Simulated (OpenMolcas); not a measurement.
# Nd²⁺ among point charges: CASSCF levels and susceptibility

How does a field of 3 point charges split the states of Nd²⁺, and what χT follows?

The numbers are computed with OpenMolcas 26.06 (state-averaged CASSCF, spin-orbit coupling by RASSI with atomic mean-field integrals), except any that are marked as measured or tabulated.

### Step 1. The system

| Property | Result |
| --- | --- |
| Species | Nd²⁺ (neodymium, Z = 60, 58 electrons) |
| Basis | ANO-RCC-VDZP [7s6p4d2f1g], 68 functions |
| Scalar Hamiltonian | DKH2, point nucleus |
| Inactive shells | 1s 2s 2p 3s 3p 3d 4s 4p 4d 5s 5p |
| Active space | 4 electrons in 7 orbitals (4f) |
| Some configurations of this space | 4f⁴ |
| Orbitals | optimised for the highest spin of each parity, averaged over all roots |

Outer shells as boxes (Hund's rule):

4f4
```
4f [↑ ][↑ ][↑ ][↑ ][  ][  ][  ]
```

The ion sits among 3 point charges of -2 e arranged as a planar triangle (D3h), 3.18 Å from the ion.

Each step is its own input file, run in one work folder so that later steps find the files of earlier ones. Labels, J, g values, rates, χT and fits are worked out afterwards by a script from the matrices that RASSI stores.

### Step 2. GATEWAY and SEWARD: basis and integrals

Input file a.inp:

```
&GATEWAY
Coord
1

Nd 0.0 0.0 0.0
Basis=ANO-RCC-VDZP
Group=NoSym
NoMove
AngMom=0.0 0.0 0.0
AMFI
XField
3 Angstrom 0
3.180000 0.000000 0.000000 -2.000000
-1.590000 2.753961 0.000000 -2.000000
-1.590000 -2.753961 0.000000 -2.000000
&SEWARD
```

Command:

```bash
$ OMP_NUM_THREADS=1 MOLCAS_MEM=2252 MOLCAS_PROJECT=a pymolcas a.inp > a.log
```

What it wrote:

```text
Basis set label: ND.ANO-RCC...7S6P4D2F1G.

      Electronic valence basis set:
      ------------------
      Associated Effective Charge  60.000000 au
      Associated Actual Charge     60.000000 au
      Nuclear Model: Point charge

      Shell  nPrim  nBasis  Cartesian Spherical Contaminant
         s      25       7        X
         p      22       6        X
         d      15       4                 X
         f      11       2                 X
         g       4       1                 X
                  Relativistic Douglas-Kroll-Hess integrals:
                    - DKH order of Hamiltonian: 2
                    - DKH order of Properties : 0
                  Atomic mean-field integrals
```

### Step 3. CASSCF: quintets, 35 roots

Input file a.inp:

```
&RASSCF
FileOrb=start.orb
Symmetry=1
Spin=5
nActEl=4 0 0
Inactive=27
Ras2=7
CIRoot=35 35 1
SDav=35
CIMx=300
Iter=120 100
PrWF=0.3
OrbListing=Nothing
MaxOrb=0
>>> COPY $Project.JobIph JOB001
```

Command:

```bash
$ OMP_NUM_THREADS=1 MOLCAS_MEM=2252 MOLCAS_PROJECT=a pymolcas a.inp > a.log
```

start.orb holds the contracted functions of the basis, ordered by shell, or the orbitals of the step before.

What it wrote, cut to the lines that bear on the results:

```text
[...]
      Number of active orbitals                  7
[...]
      Spin quantum number                      2.0
[...]
      Active orbitals                            7
[...]
      Number of CSFs                            35
      Number of root(s) required                35
[...]
      Convergence after 14 iterations
[...]
      Natural orbitals and occupation numbers for root  1
      sym 1:   0.498810   0.499999   0.501192   0.999994   0.500003   0.499999   0.500003
      Natural orbitals and occupation numbers for root  2
      sym 1:   0.499425   0.500000   0.500575   1.000000   0.500000   0.500000   0.500000
      Natural orbitals and occupation numbers for root  3
      sym 1:   0.496224   0.496227   1.000000   0.000010   0.999990   0.503773   0.503776
::    RASSCF root number  1 Total energy:  -9617.46940463
::    RASSCF root number  2 Total energy:  -9617.46940463
::    RASSCF root number  3 Total energy:  -9617.46880128
[...]
::    RASSCF root number 27 Total energy:  -9617.37230007
::    RASSCF root number 28 Total energy:  -9617.37230007
::    RASSCF root number 29 Total energy:  -9617.37203053
::    RASSCF root number 30 Total energy:  -9617.37202240
```

### Step 4. CASSCF: triplets, 162 roots

Input file a.inp:

```
&RASSCF
FileOrb=start.orb
Symmetry=1
Spin=3
nActEl=4 0 0
Inactive=27
Ras2=7
CIRoot=162 162 1
SDav=210
CIMx=300
Iter=120 100
PrWF=0.3
OrbListing=Nothing
MaxOrb=0
CIOnly
>>> COPY $Project.JobIph JOB002
```

Command:

```bash
$ OMP_NUM_THREADS=1 MOLCAS_MEM=2252 MOLCAS_PROJECT=a pymolcas a.inp > a.log
```

What it wrote, cut to the lines that bear on the results:

```text
[...]
      Number of active orbitals                  7
[...]
      Spin quantum number                      1.0
[...]
      Active orbitals                            7
[...]
      Number of CSFs                           210
      Number of root(s) required               162
[...]
      Natural orbitals and occupation numbers for root  1
      sym 1:   0.531966   0.587265   0.591571   0.587265   0.591571   0.583675   0.526686
      Natural orbitals and occupation numbers for root  2
      sym 1:   0.596390   0.582696   0.537410   0.596639   0.595892   0.566271   0.524703
      Natural orbitals and occupation numbers for root  3
      sym 1:   0.537408   0.596311   0.581161   0.567034   0.595971   0.597411   0.524705
::    RASSCF root number  1 Total energy:  -9617.39682529
::    RASSCF root number  2 Total energy:  -9617.39679793
::    RASSCF root number  3 Total energy:  -9617.39679793
[...]
::    RASSCF root number 27 Total energy:  -9617.37036949
::    RASSCF root number 28 Total energy:  -9617.37036949
::    RASSCF root number 29 Total energy:  -9617.36920300
::    RASSCF root number 30 Total energy:  -9617.36918213
```

CIOnly: the orbitals of an earlier block are kept, and only the CI is solved.

### Step 5. CASSCF: singlets, 162 roots

Input file a.inp:

```
&RASSCF
FileOrb=start.orb
Symmetry=1
Spin=1
nActEl=4 0 0
Inactive=27
Ras2=7
CIRoot=162 162 1
SDav=196
CIMx=300
Iter=120 100
PrWF=0.3
OrbListing=Nothing
MaxOrb=0
CIOnly
>>> COPY $Project.JobIph JOB003
```

What it wrote, cut to the lines that bear on the results:

```text
[...]
      Number of active orbitals                  7
[...]
      Spin quantum number                      0.0
[...]
      Active orbitals                            7
[...]
      Number of CSFs                           196
      Number of root(s) required               162
[...]
      Natural orbitals and occupation numbers for root  1
      sym 1:   0.387236   0.696677   0.416472   0.967055   0.419412   0.696677   0.416472
      Natural orbitals and occupation numbers for root  2
      sym 1:   0.730816   0.659455   0.214476   0.639175   0.484007   0.905133   0.366938
      Natural orbitals and occupation numbers for root  3
      sym 1:   0.211279   0.668389   0.738428   0.904180   0.403550   0.631193   0.442980
::    RASSCF root number  1 Total energy:  -9617.35436596
::    RASSCF root number  2 Total energy:  -9617.35427655
::    RASSCF root number  3 Total energy:  -9617.35427655
[...]
::    RASSCF root number 27 Total energy:  -9617.32863451
::    RASSCF root number 28 Total energy:  -9617.32863451
::    RASSCF root number 29 Total energy:  -9617.32761529
::    RASSCF root number 30 Total energy:  -9617.32761529
```

CIOnly: the orbitals of an earlier block are kept, and only the CI is solved.

### Step 6. State interaction with spin-orbit coupling

Input file a.inp:

```
&RASSI
NrOfJobIphs=3 32 106 31
1 2 3 4 5 6 7 8 9 10 11 12 13 14 15 16 17 18 19 20 21 22 23 24 25 26 27
28 29 30 31 32
1 2 3 4 5 6 7 8 9 10 11 12 13 14 15 16 17 18 19 20 21 22 23 24 25 26 27
28 29 30 31 32 33 34 35 36 37 38 39 40 41 42 43 44 45 46 47 48 49 50 51
52 53 54 55 56 57 58 59 60 61 62 63 64 65 66 67 68 69 70 71 72 73 74 75
76 77 78 79 80 81 82 83 84 85 86 87 88 89 90 91 92 93 94 95 96 97 98 99
100 101 102 103 104 105 106
1 2 3 4 5 6 7 8 9 10 11 12 13 14 15 16 17 18 19 20 21 22 23 24 25 26 27
28 29 30 31
IphNames
JOB001
JOB002
JOB003
EJob
SpinOrbit
DIPRint=1.0
SOCoupling=1000.0
Subsets=2
Property=9
'ANGMOM' 1 'ANGMOM' 2 'ANGMOM' 3 'MLTPL  1' 1 'MLTPL  1' 2 'MLTPL  1' 3
'AMFI' 1 'AMFI' 2 'AMFI' 3
SOProperty=3
'ANGMOM' 1 'ANGMOM' 2 'ANGMOM' 3
```

What it wrote, cut to the lines that bear on the results:

```text
SPIN-FREE ENERGIES:
  (Shifted by EMIN (a.u.) =      -9617.4694046258)
 SF State       Relative EMIN(au)   Rel lowest level(eV)    D:o, cm**(-1)      L_eff
     1             0.0000000000        0.0000000000              0.0000         6.0
     2             0.0000000006        0.0000000155              0.0001         6.0
     3             0.0006033465        0.0164178940            132.4192         6.0
     4             0.0006033465        0.0164178940            132.4192         6.0
     5             0.0011241687        0.0305901878            246.7265         6.0
     6             0.0011241687        0.0305901878            246.7265         6.0
     7             0.0015777833        0.0429336715            346.2834         6.0
     8             0.0016055441        0.0436890796            352.3762         6.0
     9             0.0019758728        0.0537662370            433.6539         6.0
    10             0.0019758728        0.0537662370            433.6539         6.0
[...]
Eigenvalues of complex Hamiltonian:
   -----------------------------------
  (Shifted by EMIN (a.u.) =      -9617.4694046258)
 SO State       Relative EMIN(au)   Rel lowest level(eV)    D:o, cm**(-1)     J-value
     1            -0.0147450486        0.0000000000              0.0000         1.6
     2            -0.0147450486        0.0000000000              0.0000         1.6
     3            -0.0139630782        0.0212784974            171.6227         2.9
     4            -0.0139531474        0.0215487280            173.8022         2.9
     5            -0.0133151067        0.0389107001            313.8360         3.5
     6            -0.0133151067        0.0389106996            313.8360         3.5
     7            -0.0128603792        0.0512844674            413.6371         3.9
     8            -0.0128603792        0.0512844673            413.6371         3.9
     9            -0.0126928857        0.0558421967            450.3977         4.0
    10            -0.0092651052        0.1491168564           1202.7086         1.8
    11            -0.0092651052        0.1491168565           1202.7086         1.8
[...]
```

Time for these steps: 75 s (1 thread, shared host).

States without spin-orbit coupling:

| state | degeneracy | E (cm-1) | free-ion L (%) |
| --- | --- | --- | --- |
| quintet | 2 | 0 | I (100) |
| 5E | 2 | 132 | I (100) |
| 5E | 2 | 247 | I (100) |
| 5A1 | 1 | 346 | I (100) |
| 5A2 | 1 | 352 | I (100) |
| 5E | 2 | 434 | I (100) |
| 5E | 2 | 490 | I (100) |
| 5A1 | 1 | 509 | I (100) |
| 5A2 | 1 | 13363 | F (100) |
| 5E | 2 | 13371 | F (100) |
| 5E | 2 | 13461 | F (99) |
| 5A1 | 1 | 13584 | S (100) |
| 5A2 | 1 | 13839 | F (99) |
| 5A1 | 1 | 13840 | F (99) |
| 3A2 | 1 | 15929 | K (100) |
| 3E | 2 | 15935 | K (100) |
| 3E | 2 | 15952 | K (100) |
| 3A1 | 1 | 15971 | K (100) |
| 3A2 | 1 | 15997 | K (100) |
| 3E | 2 | 16025 | K (100) |
| 3E | 2 | 16072 | K (100) |
| 3A1 | 1 | 16129 | K (100) |
| 3A2 | 1 | 16130 | K (100) |
| 3E | 2 | 16200 | K (100) |

With spin-orbit coupling:

```json
{"E (cm-1)": "0.0", "Degeneracy": "2", "Label": "E", "2S+1": "5", "J": "4.00", "abs mJ (%)": "4 (100)", "g": "0.00 0.00 4.63"}
{"E (cm-1)": "171.6", "Degeneracy": "1", "Label": "A1", "2S+1": "5", "J": "4.00", "abs mJ (%)": "3 (100)", "g": ""}
{"E (cm-1)": "173.8", "Degeneracy": "1", "Label": "A2", "2S+1": "5", "J": "4.00", "abs mJ (%)": "3 (100)", "g": ""}
{"E (cm-1)": "313.8", "Degeneracy": "2", "Label": "E", "2S+1": "5", "J": "4.00", "abs mJ (%)": "2 (100)", "g": "0.00 0.00 2.10"}
{"E (cm-1)": "413.6", "Degeneracy": "2", "Label": "E", "2S+1": "5", "J": "4.00", "abs mJ (%)": "1 (100)", "g": "0.00 0.00 1.00"}
{"E (cm-1)": "450.4", "Degeneracy": "1", "Label": "A1", "2S+1": "5", "J": "4.00", "abs mJ (%)": "0 (100)", "g": ""}
{"E (cm-1)": "1203", "Degeneracy": "2", "Label": "E", "2S+1": "5", "J": "5.00", "abs mJ (%)": "5 (100)", "g": "0.00 0.00 8.82"}
{"E (cm-1)": "1336", "Degeneracy": "2", "Label": "E", "2S+1": "5", "J": "5.00", "abs mJ (%)": "4 (100)", "g": "0.00 0.00 7.09"}
{"E (cm-1)": "1447", "Degeneracy": "1", "Label": "A1", "2S+1": "5", "J": "5.00", "abs mJ (%)": "3 (100)", "g": ""}
{"E (cm-1)": "1449", "Degeneracy": "1", "Label": "A2", "2S+1": "5", "J": "5.00", "abs mJ (%)": "3 (100)", "g": ""}
{"E (cm-1)": "1532", "Degeneracy": "2", "Label": "E", "2S+1": "5", "J": "5.00", "abs mJ (%)": "2 (100)", "g": "0.00 0.00 3.61"}
{"E (cm-1)": "1581", "Degeneracy": "2", "Label": "E", "2S+1": "5", "J": "5.00", "abs mJ (%)": "1 (100)", "g": "0.00 0.00 1.83"}
{"E (cm-1)": "1597", "Degeneracy": "1", "Label": "A2", "2S+1": "5", "J": "5.00", "abs mJ (%)": "0 (100)", "g": ""}
{"E (cm-1)": "2529", "Degeneracy": "2", "Label": "", "2S+1": "5", "J": "6.00", "abs mJ (%)": "6 (100)", "g": "0.00 0.00 12.71"}
{"E (cm-1)": "2641", "Degeneracy": "2", "Label": "E", "2S+1": "5", "J": "6.00", "abs mJ (%)": "5 (100)", "g": "0.00 0.00 10.66"}
{"E (cm-1)": "2739", "Degeneracy": "2", "Label": "E", "2S+1": "5", "J": "5.99", "abs mJ (%)": "4 (100)", "g": "0.00 0.00 8.58"}
{"E (cm-1)": "2817", "Degeneracy": "1", "Label": "A2", "2S+1": "5", "J": "5.99", "abs mJ (%)": "3 (100)", "g": ""}
{"E (cm-1)": "2819", "Degeneracy": "1", "Label": "A1", "2S+1": "5", "J": "5.99", "abs mJ (%)": "3 (100)", "g": ""}
{"E (cm-1)": "2875", "Degeneracy": "2", "Label": "E", "2S+1": "5", "J": "5.99", "abs mJ (%)": "2 (100)", "g": "0.00 0.00 4.36"}
{"E (cm-1)": "2908", "Degeneracy": "2", "Label": "E", "2S+1": "5", "J": "6.00", "abs mJ (%)": "1 (100)", "g": "0.00 0.00 2.19"}
{"E (cm-1)": "2919", "Degeneracy": "1", "Label": "A1", "2S+1": "5", "J": "6.00", "abs mJ (%)": "0 (100)", "g": ""}
{"E (cm-1)": "3951", "Degeneracy": "2", "Label": "E", "2S+1": "5", "J": "6.99", "abs mJ (%)": "7 (100)", "g": "0.00 0.00 16.40"}
{"E (cm-1)": "4051", "Degeneracy": "2", "Label": "", "2S+1": "5", "J": "6.99", "abs mJ (%)": "6 (100)", "g": "0.00 0.00 14.13"}
{"E (cm-1)": "4142", "Degeneracy": "2", "Label": "E", "2S+1": "5", "J": "6.99", "abs mJ (%)": "5 (100)", "g": "0.00 0.00 11.83"}
```

The table of states holds 24 of 107 computed; the rest, higher up, is left out. Labels of spin-orbit levels are those of the rotation subgroup (D3 for D3h). Principal g values are given for doublets only; a zero marks a field direction without first-order Zeeman splitting.

Powder χT (cm³ K/mol): 0.67 at 2 K, 0.68 at 5 K, 0.69 at 10 K, 0.71 at 20 K, 0.77 at 50 K, 0.85 at 100 K, 0.90 at 150 K, 0.94 at 200 K, 0.98 at 250 K, 1.02 at 300 K.

Stevens parameters of the J = 4 multiplet, 450 cm⁻¹ wide (cm⁻¹): B20 = -9.262e+00, B40 = 1.161e-02, B60 = -9.788e-05, B66 = -4.287e-04.

Orbitals of the lowest block (energies include the constant potential of the surroundings):

| shell | space | energy (hartree) | mean occupation | ⟨r²⟩ (bohr²) |
| --- | --- | --- | --- | --- |
| 1s | inactive | -1606.7258 | 2.000 | 0.000726 |
| 2s | inactive | -263.6644 | 2.000 | 0.0119 |
| 2p | inactive | -235.8316 | 6.000 | 0.00957 |
| 3s | inactive | -58.5229 | 2.000 | 0.0804 |
| 3p | inactive | -49.4997 | 6.000 | 0.0804 |
| 3d | inactive | -36.7875 | 10.000 | 0.0684 |
| 4s | inactive | -11.9599 | 2.000 | 0.416 |
| 4p | inactive | -8.8956 | 6.000 | 0.469 |
| 4d | inactive | -4.3812 | 10.000 | 0.584 |
| 4f | RAS2 |  | 4.000 | 1.34 |
| 5s | inactive | -1.3101 | 2.000 | 2.53 |
| 5p | inactive | -0.4797 | 6.000 | 3.41 |

### Step 7. What came out

```
                                            quantity                                value
                                              method                               CASSCF
                              spin-free ground state  quintet, 2-fold in its orbital part
first state of the same spin within the active space                       5E at 132 cm⁻¹
                                        lowest level       2-fold E, g = 0.00, 0.00, 4.63
                                          next level                           171.6 cm⁻¹
                                         χT at 300 K                       1.02 cm³ K/mol
                           effective moment at 300 K                              2.85 μB
```

In words: The spin-free ground state (quintet) comes to 100 % from free-ion I terms and keeps the highest spin of the shell. The triplets, singlets rest on orbitals optimised for another spin in at least one step, which raises them against the optimised states. Not all states of the active space went into the spin-orbit step. High states of lower spin are left out of the spin-orbit mixing, and CASSCF puts spin-flip levels too high. This is an electrostatic model: the charges have no orbitals.

Cost: the OpenMolcas run behind this took 75 s of wall time on one thread (processor not recorded).
